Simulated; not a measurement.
# GeH4O (triplet): one geometry, many settings at distance Ge1–H5 along a hydrogen transfer = 1.846 Å

What do other methods and options give for GeH4O (triplet) at this geometry, and how long do they take?

The runs use an electronic-structure code, Gaussian basis; the settings change from run to run.

15 further runs of the same task are left out: 13 that didn't finish, 2 set aside as unsound or not needed.

**1. The system**

The geometry derives from fragments relaxed apart (PBE0/def2-TZVP) and kept rigid, so it is no stationary point. A hydrogen atom is moved between rigid fragments. No spin-orbit coupling is included. The filled d shell of Ge may be among the frozen orbitals whatever the setting's name suggests; the logs give the count.

6 atoms, charge 0, spin multiplicity 3.

Atoms are counted from 1 here; the program's logs count them from 0.

Bond lengths: Ge1–H2 1.534 Å, Ge1–H3 1.534 Å, Ge1–H4 1.534 Å, Ge1–H5 1.846 Å. Angles: H2–Ge1–H3 109.5°, H2–Ge1–H4 109.5°, H2–Ge1–H5 109.5°, H3–Ge1–H4 109.5°, H3–Ge1–H5 109.5°, H4–Ge1–H5 109.5°.

**2. CCSDT(Q) on ROHF/STO-3G**

in.yaml

```yaml
crystal:
  periodic: [false, false, false]
  atoms:
    - {symbol: Ge, position_ang: [-0.564665, 0.000000, 0.000000]}
    - {symbol: H, position_ang: [-1.076115, 1.446599, 0.000000]}
    - {symbol: H, position_ang: [-1.076115, -0.723300, 1.252792]}
    - {symbol: H, position_ang: [-1.076115, -0.723299, -1.252792]}
    - {symbol: H, position_ang: [1.281335, 0.000000, 0.000000]}
    - {symbol: O, position_ang: [2.686335, 0.000000, 0.000000]}
basis:
  gaussian: {orbitals: STO-3G, point_charges: [{charge: 0.50, position_ang: [6.193, 0.167, -0.007]}]}
magnetization: {spin_polarized: false, initial_magnetization: 2}
correlation: {method: ccsdt_q, electrons: outside_noble_gas}
```

Command:

```console
$ dft run in.yaml --threads 1 --pin off --events-out ev --progress --plain --max-ram 2393MiB
```

The program printed, cut to the lines that bear on the results:

```text
Functional definition: HF
  name "HF"
  cite "Fock, Z. Phys. 61, 126 (1930) doi:10.1007/BF01340294"
  parent pbe
[...]
362 factors; integrals over basis functions are off by at most 5.2e-8 eV
[...]
mean field -57900.59502767 eV, -2127.8076208340 hartree, gradient 5.5e-11 eV, S^2 2.000000; 11 other end points of the search recorded, 0 dependent functions left out
[...]
determinant -57900.59502767 eV, -2127.8076208340 hartree, with singles and doubles -57902.89146806 eV, -2127.8920134617 hartree
determinant -57900.59493108 eV, -2127.8076172845 hartree, with singles and doubles -57902.89137584 eV, -2127.8920100727 hartree
determinant -57900.21531189 eV, -2127.7936665364 hartree, with singles and doubles -57902.22890226 eV, -2127.8676646178 hartree
determinant -57900.59502767 eV, -2127.8076208340 hartree, with singles and doubles -57902.89328562 eV, -2127.8920802558 hartree
determinant -57900.59493108 eV, -2127.8076172845 hartree, with singles and doubles -57902.89317951 eV, -2127.8920763562 hartree
[...]
15 core orbitals not correlated, not the lowest: weight in the atoms' cores, before any rotation towards them, 0.615 or more for the frozen orbitals, at most 0.373 for the correlated occupied ones
reference -57900.59502767 eV, -2127.8076208340 hartree; 8, 6 occupied and 4, 6 virtual orbitals, 362 factors
second order -1.34084284 eV of doubles, -0.06778325 eV of singles
cycle   1  -1.91704637 eV  change   -5.0e-1 eV  update   6.9e-2
[...]
cycle  20  -2.32129840 eV  change   -1.2e-6 eV  update   9.7e-7
perturbative correction -0.00060126 eV, -0.0000220960 hartree
Total energy: -57902.91692734 eV, -2127.8929490729 hartree
```

Run time: 7 s. Hardware: 1 thread of Intel Xeon Platinum 8375C at 2.90GHz, shared host.

From the report: correlation -2.3219 eV; T1 0.028; largest double amplitude 0.13.

**3. CCSD(T) on UHF/6-31G***

Edit in.yaml of step 2 so:

```diff
@@ -10,4 +10,5 @@
 basis:
-  gaussian: {orbitals: STO-3G, point_charges: [{charge: 0.50, position_ang: [6.193, 0.167, -0.007]}]}
-magnetization: {spin_polarized: false, initial_magnetization: 2}
-correlation: {method: ccsdt_q, electrons: outside_noble_gas}
+  gaussian: {orbitals: "6-31G*"}
+magnetization: {spin_polarized: true, initial_magnetization: 2}
+correlation: {method: ccsd_t, electrons: outside_noble_gas}
+scf: {lower_state_search: full}
```

Launched as before.

The program printed, cut to the lines that bear on the results:

```text
Functional definition: HF
  name "HF"
  cite "Fock, Z. Phys. 61, 126 (1930) doi:10.1007/BF01340294"
  parent pbe
[...]
563 factors; integrals over basis functions are off by at most 1.1e-3 eV
[...]
mean field -58562.20852375 eV, -2152.1214683573 hartree, gradient 3.9e-6 eV, S^2 2.073655; 13 other end points of the search recorded, 0 dependent functions left out
determinant -58562.20852375 eV, -2152.1214683573 hartree, with singles and doubles -58568.77809463 eV, -2152.3628956340 hartree
determinant -58561.32344556 eV, -2152.0889423336 hartree, with singles and doubles -58567.54142318 eV, -2152.3174487966 hartree
15 core orbitals not correlated: weight in the atoms' cores, before any rotation towards them, 1.000 or more for the frozen orbitals, at most 0.000 for the correlated occupied ones
reference -58562.20852375 eV, -2152.1214683573 hartree; 8, 6 occupied and 35, 37 virtual orbitals, 563 factors
second order -5.37331699 eV of doubles, -0.00000000 eV of singles
cycle   1  -6.58166700 eV  change   -1.4e-1 eV  update   2.1e-2
[...]
cycle  10  -6.61520827 eV  change   -3.8e-6 eV  update   7.7e-6
perturbative correction -0.12206735 eV, -0.0044858925 hartree
Total energy: -58568.94579938 eV, -2152.3690586698 hartree
```

It took 17 s on 1 thread of Intel Xeon Platinum 8375C at 2.90GHz, shared host.

From the report: ⟨S²⟩ of the determinant 2.074 (pure triplet: 2.00); correlation -6.7373 eV; T1 0.027; largest double amplitude 0.05.

**4. CASSCF(14,9)/STO-3G**

Edit in.yaml of step 3 so:

```diff
@@ -10,5 +10,4 @@
 basis:
-  gaussian: {orbitals: "6-31G*"}
-magnetization: {spin_polarized: true, initial_magnetization: 2}
-correlation: {method: ccsd_t, electrons: outside_noble_gas}
-scf: {lower_state_search: full}
+  gaussian: {orbitals: STO-3G}
+magnetization: {spin_polarized: false, initial_magnetization: 2}
+correlation: {active_space: {window: {electrons: 14, orbitals: 9}, states: [{multiplicity: 3, weights: [1, 1, 1]}, {multiplicity: 5, weights: [1]}], root: 1}}
```

Launched as before.

The program printed, cut to the lines that bear on the results:

```text
Functional definition: HF
  name "HF"
  cite "Fock, Z. Phys. 61, 126 (1930) doi:10.1007/BF01340294"
  parent pbe
[...]
362 factors; integrals over basis functions are off by at most 3.7e-8 eV
[...]
mean field -57900.59429623 eV, -2127.8075939541 hartree, gradient 6.0e-6 eV, S^2 2.000000; 12 other end points of the search recorded, 0 dependent functions left out
reference -57900.59429623 eV, -2127.8075939541 hartree; 23, 21 occupied and 4, 6 virtual orbitals, 362 factors
state -57901.53171734 eV, -2127.8420435445 hartree
state -57901.53167385 eV, -2127.8420419463 hartree
state -57900.99414120 eV, -2127.8222879857 hartree
state -57892.60835596 eV, -2127.5141160622 hartree
Total energy: -57901.53167385 eV, -2127.8420419463 hartree
```

Run time: 19 s. Hardware: 1 thread of Intel Xeon Platinum 8375C at 2.90GHz, shared host.

From the report: 1,296 determinants; active occupations (of the averaged states) 2.00, 2.00, 2.00, 2.00, 1.87, 1.34, 1.25, 1.25, 0.29.

**5. CCSD(T) on ROHF/6-31G**

Edit in.yaml of step 4 so:

```diff
@@ -10,4 +10,4 @@
 basis:
-  gaussian: {orbitals: STO-3G}
+  gaussian: {orbitals: 6-31G, point_charges: [{charge: -0.50, position_ang: [7.454, -0.491, 0.066]}]}
 magnetization: {spin_polarized: false, initial_magnetization: 2}
-correlation: {active_space: {window: {electrons: 14, orbitals: 9}, states: [{multiplicity: 3, weights: [1, 1, 1]}, {multiplicity: 5, weights: [1]}], root: 1}}
+correlation: {method: ccsd_t, electrons: all}
```

Launched as before.

The program printed, cut to the lines that bear on the results:

```text
Functional definition: HF
  name "HF"
  cite "Fock, Z. Phys. 61, 126 (1930) doi:10.1007/BF01340294"
  parent pbe
[...]
453 factors; integrals over basis functions are off by at most 4.2e-4 eV
[...]
mean field -58559.98478495 eV, -2152.0397474638 hartree, gradient 2.6e-10 eV, S^2 2.000000; 14 other end points of the search recorded, 0 dependent functions left out
[...]
determinant -58559.98478495 eV, -2152.0397474638 hartree, with singles and doubles -58569.83809538 eV, -2152.4018499431 hartree
determinant -58559.98454318 eV, -2152.0397385788 hartree, with singles and doubles -58569.83783022 eV, -2152.4018401988 hartree
determinant -58559.44796615 eV, -2152.0200197367 hartree, with singles and doubles -58568.73166506 eV, -2152.3611893788 hartree
determinant -58559.98478495 eV, -2152.0397474638 hartree, with singles and doubles -58569.83990985 eV, -2152.4019166237 hartree
determinant -58559.98454318 eV, -2152.0397385788 hartree, with singles and doubles -58569.83966275 eV, -2152.4019075427 hartree
reference -58559.98478495 eV, -2152.0397474638 hartree; 23, 21 occupied and 23, 25 virtual orbitals, 453 factors
second order -9.21452412 eV of doubles, -0.11748618 eV of singles
cycle   1  -9.85512315 eV  change    1.7e-6 eV  update   3.1e-6
perturbative correction -0.14251844 eV, -0.0052374561 hartree
Total energy: -58569.98242654 eV, -2152.4071540155 hartree
```

Run time: 43 s. Hardware: 1 thread of Intel Xeon Platinum 8375C at 2.90GHz, shared host.

From the report: correlation -9.9976 eV; T1 0.025; largest double amplitude 0.06.

**6. CCSD(T) on ROHF/def2-SVP**

Edit in.yaml of step 5 so:

```diff
@@ -10,4 +10,5 @@
 basis:
-  gaussian: {orbitals: 6-31G, point_charges: [{charge: -0.50, position_ang: [7.454, -0.491, 0.066]}]}
+  gaussian: {orbitals: def2-SVP}
 magnetization: {spin_polarized: false, initial_magnetization: 2}
-correlation: {method: ccsd_t, electrons: all}
+correlation: {method: ccsd_t, electrons: outside_noble_gas}
+accuracy: high
```

Same command.

The program printed, cut to the lines that bear on the results:

```text
Functional definition: HF
  name "HF"
  cite "Fock, Z. Phys. 61, 126 (1930) doi:10.1007/BF01340294"
  parent pbe
[...]
1308 factors; integrals over basis functions are off by at most 6.8e-8 eV
[...]
mean field -58560.94818581 eV, -2152.0751517923 hartree, gradient 3.0e-8 eV, S^2 2.000000; 14 other end points of the search recorded, 0 dependent functions left out
[...]
determinant -58560.94818581 eV, -2152.0751517923 hartree, with singles and doubles -58568.93275937 eV, -2152.3685794583 hartree
determinant -58560.32966458 eV, -2152.0524215564 hartree, with singles and doubles -58567.77340295 eV, -2152.3259738959 hartree
determinant -58554.72806697 eV, -2151.8465666411 hartree, with singles and doubles -58563.34628870 eV, -2152.1632804480 hartree
15 core orbitals not correlated: weight in the atoms' cores, before any rotation towards them, 0.999 or more for the frozen orbitals, at most 0.000 for the correlated occupied ones
reference -58560.94818581 eV, -2152.0751517923 hartree; 8, 6 occupied and 43, 45 virtual orbitals, 1308 factors
second order -6.44635583 eV of doubles, -0.18672384 eV of singles
cycle   1  -7.98534447 eV  change   -7.7e-4 eV  update   1.7e-3
[...]
cycle  19  -7.98895732 eV  change   8.4e-10 eV  update   1.7e-9
perturbative correction -0.14871116 eV, -0.0054650344 hartree
Total energy: -58569.08585430 eV, -2152.3742055932 hartree
```

Run time: 40 s. Hardware: 1 thread of Intel Xeon Platinum 8375C at 2.90GHz, shared host; peak memory 0.3 GiB.

From the report: correlation -8.1377 eV; T1 0.044; largest double amplitude 0.05.

**7. MRCISD+Q(relaxed)(4,3)/STO-3G**

Edit in.yaml of step 6 so:

```diff
@@ -10,5 +10,6 @@
 basis:
-  gaussian: {orbitals: def2-SVP}
+  gaussian: {orbitals: STO-3G}
 magnetization: {spin_polarized: false, initial_magnetization: 2}
-correlation: {method: ccsd_t, electrons: outside_noble_gas}
-accuracy: high
+hamiltonian: {pseudopotentials: {relativity: none}}
+correlation: {method: fic_mrcisd_q_relaxed, electrons: outside_noble_gas, active_space: {window: {electrons: 4, orbitals: 3}}}
+scf: {lower_state_search: full}
```

Launched as before.

The program printed, cut to the lines that bear on the results:

```text
Functional definition: HF
  name "HF"
  cite "Fock, Z. Phys. 61, 126 (1930) doi:10.1007/BF01340294"
  parent pbe
[...]
296 factors; integrals over basis functions are off by at most 3.9e-5 eV
[...]
mean field -57900.59413913 eV, -2127.8075881806 hartree, gradient 5.8e-6 eV, S^2 2.000000; 17 other end points of the search recorded, 0 dependent functions left out
reference -57900.59413913 eV, -2127.8075881806 hartree; 23, 21 occupied and 4, 6 virtual orbitals, 296 factors
state -57900.59413913 eV, -2127.8075881806 hartree
contracted CI cycle   1: correlation 0.00000000 eV, 0.0000000000 hartree, residual 8.36e0 eV
contracted CI cycle   2: correlation -2.05977927 eV, -0.0756954920 hartree, residual 1.71e0 eV
contracted CI cycle   3: correlation -2.15019361 eV, -0.0790181577 hartree, residual 5.74e-1 eV
contracted CI cycle   4: correlation -2.16224766 eV, -0.0794611358 hartree, residual 2.06e-1 eV
contracted CI cycle   5: correlation -2.16364201 eV, -0.0795123772 hartree, residual 6.72e-2 eV
contracted CI cycle   6: correlation -2.16380190 eV, -0.0795182531 hartree, residual 2.61e-2 eV
contracted CI cycle   7: correlation -2.16382272 eV, -0.0795190182 hartree, residual 6.74e-3 eV
contracted CI cycle   8: correlation -2.16382373 eV, -0.0795190553 hartree, residual 1.56e-3 eV
contracted CI cycle   9: correlation -2.16382379 eV, -0.0795190576 hartree, residual 4.26e-4 eV
state -57900.59413913 eV, -2127.8075881806 hartree; corrected -57902.92999635 eV, -2127.8934293501 hartree
WARN: 1 active orbitals are nearly empty or full. The corrections depend on them more than the energy does, and are more stable in an active space without them
Total energy: -57902.92999635 eV, -2127.8934293501 hartree
```

Run time: 3.8 s. Hardware: 1 thread of Intel Xeon Platinum 8375C at 2.90GHz, shared host.

From the report: 9 determinants; active occupations 2.00, 1.00, 1.00. The report marks this result as in doubt.

**8. The runs in one table**

 † marks a result that the program doubts.

```
                                             level         correlated  functions  energy (eV)   time
   CCSDT(Q) on ROHF/STO-3G (beside a point charge)  outside noble gas         27  -57902.9169    7 s
                             CCSD(T) on UHF/6-31G*  outside noble gas         58  -58568.9458   17 s
CASSCF(14,9)/STO-3G (excited root 1 of an average)                            27  -57901.5317   19 s
     CCSD(T) on ROHF/6-31G (beside a point charge)                all         46  -58569.9824   43 s
                          CCSD(T) on ROHF/def2-SVP  outside noble gas         66  -58569.0859   40 s
                   MRCISD+Q(relaxed)(4,3)/STO-3G †  outside noble gas         27  -57902.9300  3.8 s
```

**9. What came out**

| quantity | value |
| --- | --- |
| runs | 6 |
| quickest | MRCISD+Q(relaxed)(4,3)/STO-3G †, 3.8 s |
| slowest | CCSD(T) on ROHF/6-31G (beside a point charge), 43 s |

What this shows: Total energies in different bases, with other cores or another treatment of relativity can't be set against each other. CCSD(T) on ROHF/6-31G (beside a point charge) took 11 times as long as MRCISD+Q(relaxed)(4,3)/STO-3G †; the jobs differ in more than the method.
